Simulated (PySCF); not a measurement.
# Solver options tried on CoBr2 (quartet)

Do solver options change the result for CoBr2 (quartet), or only the number of cycles?

The runs use PySCF 2.14.0; each script names its method and basis.

## Step 1: The starting structure

CoBr2 (quartet): 3 atoms, charge 0, spin multiplicity 4.

Bond lengths: Co1–Br2 2.239 Å, Co1–Br3 2.239 Å. Angles: Br2–Co1–Br3 180.0°.

Geometry (Å):

```xyz
3
Br2Co
Co    0.0000    0.0000    0.0000
Br    2.2389    0.0000    0.0000
Br   -2.2389    0.0000    0.0000
```

## Step 2: The base run

The input, input.py:

```python
from pyscf import gto, scf, mp

mol = gto.M(
    atom='Co 0 0 0; Br 2.2389 0 0; Br -2.2389 0 0',
    basis='cc-pvdz',
    charge=0,
    spin=3,
    verbose=4,
)
mf = scf.UHF(mol)
mf = mf.density_fit(auxbasis='def2-universal-jkfit')
mf.kernel()
mp.MP2(mf, frozen=23).kernel()
mf.dip_moment()
print('orbital energies (hartree):', [e[max(0, n-3):n+3].round(4) for e, n in zip(mf.mo_energy, mol.nelec)])
```

On the command line:

```console
$ OMP_NUM_THREADS=1 python input.py
```

The log of this run is left out.

In short: E(SCF) = -6526.132345 Eh, E(MP2) − E(SCF) = -0.78376 Eh, ⟨S²⟩ = 3.784, μ = 0.00 D (of the SCF density).

No search for the lowest state was made; open d or f shells can end in a higher solution. The quartet is typed in the script; nothing here shows that it is the ground state.

## Step 3: Level shift 0.1 hartree

Edit 1 changes level shift: none → 0.1 hartree.

input.py: that of step 2 with these lines changed.

```diff
@@ -11,2 +11,3 @@
 mf = mf.density_fit(auxbasis='def2-universal-jkfit')
+mf.level_shift = 0.1
 mf.kernel()
```

On the command line:

```console
$ OMP_NUM_THREADS=1 python input.py
```

Output:

```text
PySCF version 2.14.0

[INPUT] verbose = 4
[INPUT] num. atoms = 3
[INPUT] num. electrons = 97
[INPUT] charge = 0
[INPUT] spin (= nelec alpha-beta = 2S) = 3
[INPUT] symmetry False subgroup None
[INPUT] Mole.unit = angstrom
[INPUT] Symbol           X                Y                Z      unit          X                Y                Z       unit  Magmom
[INPUT]  1 Co     0.000000000000   0.000000000000   0.000000000000 AA    0.000000000000   0.000000000000   0.000000000000 Bohr   0.0
[INPUT]  2 Br     2.238900000000   0.000000000000   0.000000000000 AA    4.230907820289   0.000000000000   0.000000000000 Bohr   0.0
[INPUT]  3 Br    -2.238900000000   0.000000000000   0.000000000000 AA   -4.230907820289   0.000000000000   0.000000000000 Bohr   0.0

nuclear repulsion = 591.480624559962
number of shells = 19
number of NR pGTOs = 276
number of NR cGTOs = 97
basis = cc-pvdz
ecp = {}

******** <class 'pyscf.df.df_jk.DFUHF'> ********
method = DFUHF
initial guess = minao
damping factor = 0
level_shift factor = 0.1
DIIS = <class 'pyscf.scf.diis.CDIIS'>
diis_start_cycle = 1
diis_space = 8
diis_damp = 0
SCF conv_tol = 1e-09
SCF conv_tol_grad = None
SCF max_cycles = 50
direct_scf = False
number electrons alpha = 50  beta = 47
Set gradient conv threshold to 3.16228e-05
******** <class 'pyscf.df.df.DF'> ********
auxbasis = def2-universal-jkfit
init E= -6522.83922946293
[... the frontier-level lines of each cycle are left out ...]

cycle= 1 E= -6520.42079994444  delta_E= 2.42  |g|= 4.43  |ddm|= 4.44

cycle= 2 E= -6508.23197243329  delta_E= 12.2  |g|= 7.15  |ddm|= 32.5
cycle= 3 E= -6526.0811908814  delta_E= -17.8  |g|= 0.653  |ddm|= 31.7
cycle= 4 E= -6526.28442010147  delta_E= -0.203  |g|= 0.207  |ddm|= 1.34
cycle= 5 E= -6526.33671132173  delta_E= -0.0523  |g|= 0.0868  |ddm|= 0.401
cycle= 6 E= -6526.34647568471  delta_E= -0.00976  |g|= 0.0527  |ddm|= 0.149
cycle= 7 E= -6526.34875550554  delta_E= -0.00228  |g|= 0.0159  |ddm|= 0.0728
cycle= 8 E= -6526.34900222156  delta_E= -0.000247  |g|= 0.00314  |ddm|= 0.0284
cycle= 9 E= -6526.34902635167  delta_E= -2.41e-05  |g|= 0.00158  |ddm|= 0.0106
cycle= 10 E= -6526.34903351855  delta_E= -7.17e-06  |g|= 0.000613  |ddm|= 0.00663
cycle= 11 E= -6526.34903460763  delta_E= -1.09e-06  |g|= 0.000303  |ddm|= 0.00244
cycle= 12 E= -6526.34903492761  delta_E= -3.2e-07  |g|= 0.000196  |ddm|= 0.00138
cycle= 13 E= -6526.34903506271  delta_E= -1.35e-07  |g|= 0.000153  |ddm|= 0.000691
cycle= 14 E= -6526.34903523571  delta_E= -1.73e-07  |g|= 0.000116  |ddm|= 0.000959
cycle= 15 E= -6526.34903538707  delta_E= -1.51e-07  |g|= 7.64e-05  |ddm|= 0.00117
cycle= 16 E= -6526.34903545689  delta_E= -6.98e-08  |g|= 4.52e-05  |ddm|= 0.000884
cycle= 17 E= -6526.34903548308  delta_E= -2.62e-08  |g|= 2.21e-05  |ddm|= 0.000686
cycle= 18 E= -6526.34903548631  delta_E= -3.24e-09  |g|= 9.8e-06  |ddm|= 0.000214
cycle= 19 E= -6526.34903548707  delta_E= -7.56e-10  |g|= 3.95e-06  |ddm|= 0.00014
Extra cycle  E= -6526.34903548708  delta_E= -7.28e-12  |g|= 1.45e-06  |ddm|= 4.9e-06
converged SCF energy = -6526.34903548708  <S^2> = 3.7609883  2S+1 = 4.0054904

******** <class 'pyscf.mp.dfump2.DFUMP2'> ********
nocc = (np.int64(27), np.int64(24)), nmo = (74, 74)
frozen orbitals 23
E(DFUMP2) = -6527.02234987885  E_corr = -0.673314391777739
E(SCS-DFUMP2) = -6526.95997653276  E_corr = -0.610941045685772
E_corr(same-spin) = -0.227349489747133
E_corr(oppo-spin) = -0.445964902030607
Dipole moment(X, Y, Z, Debye):  0.00000, -0.00000,  0.00000
orbital energies (hartree): [array([-0.4351, -0.419 , -0.419 ,  0.0404,  0.0666,  0.0666]), array([-0.4294, -0.4285, -0.4285,  0.0459,  0.0704,  0.0704])]
```

Run time: 13 s. Hardware: 1 thread of Arm Neoverse N1, shared host.

This run: E(SCF) = -6526.349035 Eh (-5.8964 eV from the base), 19 cycles, E(MP2) − E(SCF) = -0.67331 Eh, ⟨S²⟩ = 3.761, μ = 0.00 D (of the SCF density).

## Step 4: Initial guess mod_huckel

Edit 2 changes initial guess: minao → mod_huckel.

input.py: that of step 2 with these lines changed.

```diff
@@ -11,2 +11,3 @@
 mf = mf.density_fit(auxbasis='def2-universal-jkfit')
+mf.init_guess = 'mod_huckel'
 mf.kernel()
```

On the command line:

```console
$ OMP_NUM_THREADS=1 python input.py
```

Output:

```text
[... 23 set-up lines left out, the same as in an earlier log ...]
initial guess = mod_huckel
[... 1 set-up line left out, the same as in an earlier log ...]
level_shift factor = 0
[... 10 set-up lines left out, the same as in an earlier log ...]
Initial guess from on-the-fly Huckel, doi:10.1021/acs.jctc.8b01089,
employing the updated GWH rule from doi:10.1021/ja00480a005.
Spherically averaged atomic HF for {'Br', 'Co'}
[... 1 set-up line left out, the same as in an earlier log ...]
******** <class 'pyscf.scf.atom_hf.AtomSphAverageRHF'> ********
method = AtomSphAverageRHF
[... 2 set-up lines left out, the same as in an earlier log ...]
level_shift factor = 0
[... 7 set-up lines left out, the same as in an earlier log ...]
direct_scf = True
direct_scf_tol = 1e-13
atom = Co
[... 1 set-up line left out, the same as in an earlier log ...]
Initial guess from minao.
init E= -1380.265570241
cycle= 1 E= -1377.79426672909  delta_E= 2.47  |g|=    0  |ddm|= 4.07
cycle= 2 E= -1376.86887704974  delta_E= 0.925  |g|=    0  |ddm|=  8.2
cycle= 3 E= -1380.76662785955  delta_E= -3.9  |g|=    0  |ddm|= 6.05
cycle= 4 E= -1380.81151559199  delta_E= -0.0449  |g|=    0  |ddm|= 0.309
cycle= 5 E= -1380.81160205953  delta_E= -8.65e-05  |g|=    0  |ddm|= 0.0371
cycle= 6 E= -1380.81161893897  delta_E= -1.69e-05  |g|=    0  |ddm|= 0.0132
cycle= 7 E= -1380.81162031602  delta_E= -1.38e-06  |g|=    0  |ddm|= 0.00245
cycle= 8 E= -1380.81162032287  delta_E= -6.84e-09  |g|=    0  |ddm|= 0.000175
cycle= 9 E= -1380.81162032287  delta_E= -4.55e-12  |g|=    0  |ddm|= 4.66e-06
Extra cycle  E= -1380.81162032287  delta_E= -2.27e-13  |g|=    0  |ddm|= 1.01e-06
Atomic HF for atom  Co  converged. SCF energy = -1380.81162032287

******** <class 'pyscf.scf.atom_hf.AtomSphAverageRHF'> ********
method = AtomSphAverageRHF
initial guess = minao
damping factor = 0
level_shift factor = 0
DIIS = <class 'pyscf.scf.diis.CDIIS'>
diis_start_cycle = 1
diis_space = 8
diis_damp = 0
SCF conv_tol = 1e-09
SCF conv_tol_grad = None
SCF max_cycles = 50
direct_scf = True
direct_scf_tol = 1e-13
atom = Br
Set gradient conv threshold to 3.16228e-05
Initial guess from minao.
init E= -2571.12962757338
cycle= 1 E= -2572.19319436505  delta_E= -1.06  |g|=    0  |ddm|= 0.14
cycle= 2 E= -2572.19323406657  delta_E= -3.97e-05  |g|=    0  |ddm|= 0.0138
cycle= 3 E= -2572.19323486402  delta_E= -7.97e-07  |g|=    0  |ddm|= 0.0027
cycle= 4 E= -2572.19323487364  delta_E= -9.63e-09  |g|=    0  |ddm|= 0.000384
cycle= 5 E= -2572.19323487382  delta_E= -1.76e-10  |g|=    0  |ddm|= 4.12e-05
Extra cycle  E= -2572.19323487382  delta_E= -1.36e-12  |g|=    0  |ddm|= 5.37e-06
Atomic HF for atom  Br  converged. SCF energy = -2572.19323487382

******** <class 'pyscf.df.df.DF'> ********
auxbasis = def2-universal-jkfit
init E= -6525.63842599854
[... the frontier-level lines of each cycle are left out ...]
cycle= 1 E= -6523.62429734715  delta_E= 2.01  |g|= 3.09  |ddm|= 3.16

cycle= 2 E= -6503.56622396504  delta_E= 20.1  |g|= 5.63  |ddm|= 21.2
cycle= 3 E= -6523.54705109905  delta_E=  -20  |g|= 2.82  |ddm|= 21.2
cycle= 4 E= -6525.01746280772  delta_E= -1.47  |g|= 1.57  |ddm|= 1.26
cycle= 5 E= -6525.93778872519  delta_E= -0.92  |g|= 0.23  |ddm|= 0.988
[... 7 lines of further cycles left out ...]
cycle= 13 E= -6526.25525538556  delta_E= 0.00255  |g|= 0.348  |ddm|= 0.0427
cycle= 14 E= -6526.28971487683  delta_E= -0.0345  |g|= 0.135  |ddm|= 0.211
cycle= 15 E= -6526.29856292597  delta_E= -0.00885  |g|= 0.0947  |ddm|= 0.141
cycle= 16 E= -6526.30229935407  delta_E= -0.00374  |g|= 0.029  |ddm|= 0.0842
cycle= 17 E= -6526.30269368789  delta_E= -0.000394  |g|= 0.00341  |ddm|= 0.0346
cycle= 18 E= -6526.30269920412  delta_E= -5.52e-06  |g|= 0.000824  |ddm|= 0.00559
cycle= 19 E= -6526.30269987591  delta_E= -6.72e-07  |g|= 0.000163  |ddm|= 0.00194
cycle= 20 E= -6526.30269992379  delta_E= -4.79e-08  |g|= 4.4e-05  |ddm|= 0.000586
cycle= 21 E= -6526.30269992706  delta_E= -3.27e-09  |g|= 1.53e-05  |ddm|= 0.000146
cycle= 22 E= -6526.30269992751  delta_E= -4.51e-10  |g|= 3.76e-06  |ddm|= 5.63e-05
Extra cycle  E= -6526.30269992755  delta_E= -3.82e-11  |g|= 2.02e-06  |ddm|= 8.67e-06
converged SCF energy = -6526.30269992755  <S^2> = 3.7642697  2S+1 = 4.0071285

******** <class 'pyscf.mp.dfump2.DFUMP2'> ********
nocc = (np.int64(27), np.int64(24)), nmo = (74, 74)
frozen orbitals 23
E(DFUMP2) = -6526.99199232072  E_corr = -0.689292393170718
E(SCS-DFUMP2) = -6526.92425344714  E_corr = -0.621553519595499
E_corr(same-spin) = -0.237227714087726
E_corr(oppo-spin) = -0.452064679082992
Dipole moment(X, Y, Z, Debye):  0.00000,  0.00000,  0.00000
orbital energies (hartree): [array([-0.434 , -0.4185, -0.4185,  0.041 ,  0.0692,  0.0692]), array([-0.4293, -0.4268, -0.4268,  0.0096,  0.0756,  0.0756])]
```

It took 16 s on 1 thread of Arm Neoverse N1, shared host.

This run: E(SCF) = -6526.302700 Eh (-4.6356 eV from the base), 22 cycles, E(MP2) − E(SCF) = -0.68929 Eh, ⟨S²⟩ = 3.764, μ = 0.00 D (of the SCF density).

## Step 5: All runs together

```
                     run  E(SCF) (hartree)  from base (eV)  cycles  gap, α spin (eV)  SCF dipole (D)                            after the SCF
                    base      -6526.132345               0      20             13.27            0.00  MP2 correlation -21.327 eV, core frozen
 level shift 0.1 hartree      -6526.349035         -5.8964      19             12.50            0.00  MP2 correlation -18.322 eV, core frozen
initial guess mod_huckel      -6526.302700         -4.6356      22             12.50            0.00  MP2 correlation -18.757 eV, core frozen
```

Wall time on 1 thread of Arm Neoverse N1, shared host, start-up included: base 14 s; level shift 0.1 hartree 13 s; initial guess mod_huckel 16 s.

Distance from each run's final energy (log10 hartree) by cycle:

```
                     run  cycle 1  cycle 2  cycle 3  cycle 5  cycle 8  cycle 12
                    base      1.2      1.7      0.9      0.7     -1.1      -4.9
 level shift 0.1 hartree      0.8      1.3     -0.6     -1.9     -4.5      -6.3
initial guess mod_huckel      0.4      1.4      0.4     -0.4     -0.4      -1.3
```

**Reading.** The largest comparable shift of the SCF energy, -5.896 eV, comes with the run “level shift 0.1 hartree”. With level shift 0.1 hartree the SCF ends in another solution, 5.90 eV lower: the path to self-consistency decides the state here. With initial guess mod_huckel the SCF ends in another solution, 4.64 eV lower: the path to self-consistency decides the state here.
